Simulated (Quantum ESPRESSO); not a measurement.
A run of Quantum ESPRESSO 7.5:

Contents of pw.in:

```
&CONTROL
  calculation = 'scf'
  prefix = 'pwscf'
  outdir = './tmp'
  pseudo_dir = './pseudo'
  tprnfor = .true.
  tstress = .true.
  disk_io = 'low'
/
&SYSTEM
  ibrav = 0
  nat = 3
  ntyp = 2
  ecutwfc = 45
  ecutrho = 360
  nbnd = 34
  occupations = 'smearing'
  smearing = 'fd'
  degauss = 0.00367493
  nspin = 2
  starting_magnetization(1) = 0
  starting_magnetization(2) = 0.2667
/
&ELECTRONS
  conv_thr = 6d-10
  electron_maxstep = 120
  mixing_beta = 0.3
/
ATOMIC_SPECIES
Ge    72.6300 ge_pbesol_v1.4.uspp.F.UPF
Mn    54.9380 mn_pbesol_v1.5.uspp.F.UPF
CELL_PARAMETERS angstrom
   0.0000000000    2.7309590000    2.7309590000
   2.7309590000    0.0000000000    2.7309590000
   2.7309590000    2.7309590000    0.0000000000
ATOMIC_POSITIONS crystal
Ge     0.7500000000    0.7500000000    0.7500000000
Mn     0.2500000000    0.2500000000    0.2500000000
Mn     0.0000000000    0.0000000000    0.0000000000
K_POINTS automatic
8 8 8 0 0 0
```

File pp_density.in:

```
&INPUTPP
  prefix = 'pwscf'
  outdir = './tmp'
  filplot = 'density.dat'
  plot_num = 0
/
&PLOT
  nfile = 1
  filepp(1) = 'density.dat'
  iflag = 3
  output_format = 6
  fileout = 'density.cube'
/
```

File pp_potential.in:

```
&INPUTPP
  prefix = 'pwscf'
  outdir = './tmp'
  filplot = 'potential.dat'
  plot_num = 11
/
&PLOT
  nfile = 1
  filepp(1) = 'potential.dat'
  iflag = 3
  output_format = 6
  fileout = 'potential.cube'
/
```

The input pp_spin.in:

```
&INPUTPP
  prefix = 'pwscf'
  outdir = './tmp'
  filplot = 'spin.dat'
  plot_num = 6
/
&PLOT
  nfile = 1
  filepp(1) = 'spin.dat'
  iflag = 3
  output_format = 6
  fileout = 'spin.cube'
/
```

Potentials or basis: GBRV 1.5 PBEsol.

Run with:

```sh
$ OMP_NUM_THREADS=1 mpirun -n 2 pw.x -nk 2 -in pw.in > pw.out
$ OMP_NUM_THREADS=1 mpirun -n 1 pp.x -in pp_density.in > pp_density.out
$ OMP_NUM_THREADS=1 mpirun -n 1 pp.x -in pp_potential.in > pp_potential.out
$ OMP_NUM_THREADS=1 mpirun -n 1 pp.x -in pp_spin.in > pp_spin.out
```

Hardware: 2 MPI ranks on Arm Neoverse V2, on a shared host.

Task: How long does it take, and how much memory?

Result: Run time: 50 s on 2 MPI ranks on Arm Neoverse V2, on a shared host, peak memory 0.26 GiB a rank. Counts: scf iterations 28, k pools 2, bands 34, k points 29, g dense 31775.
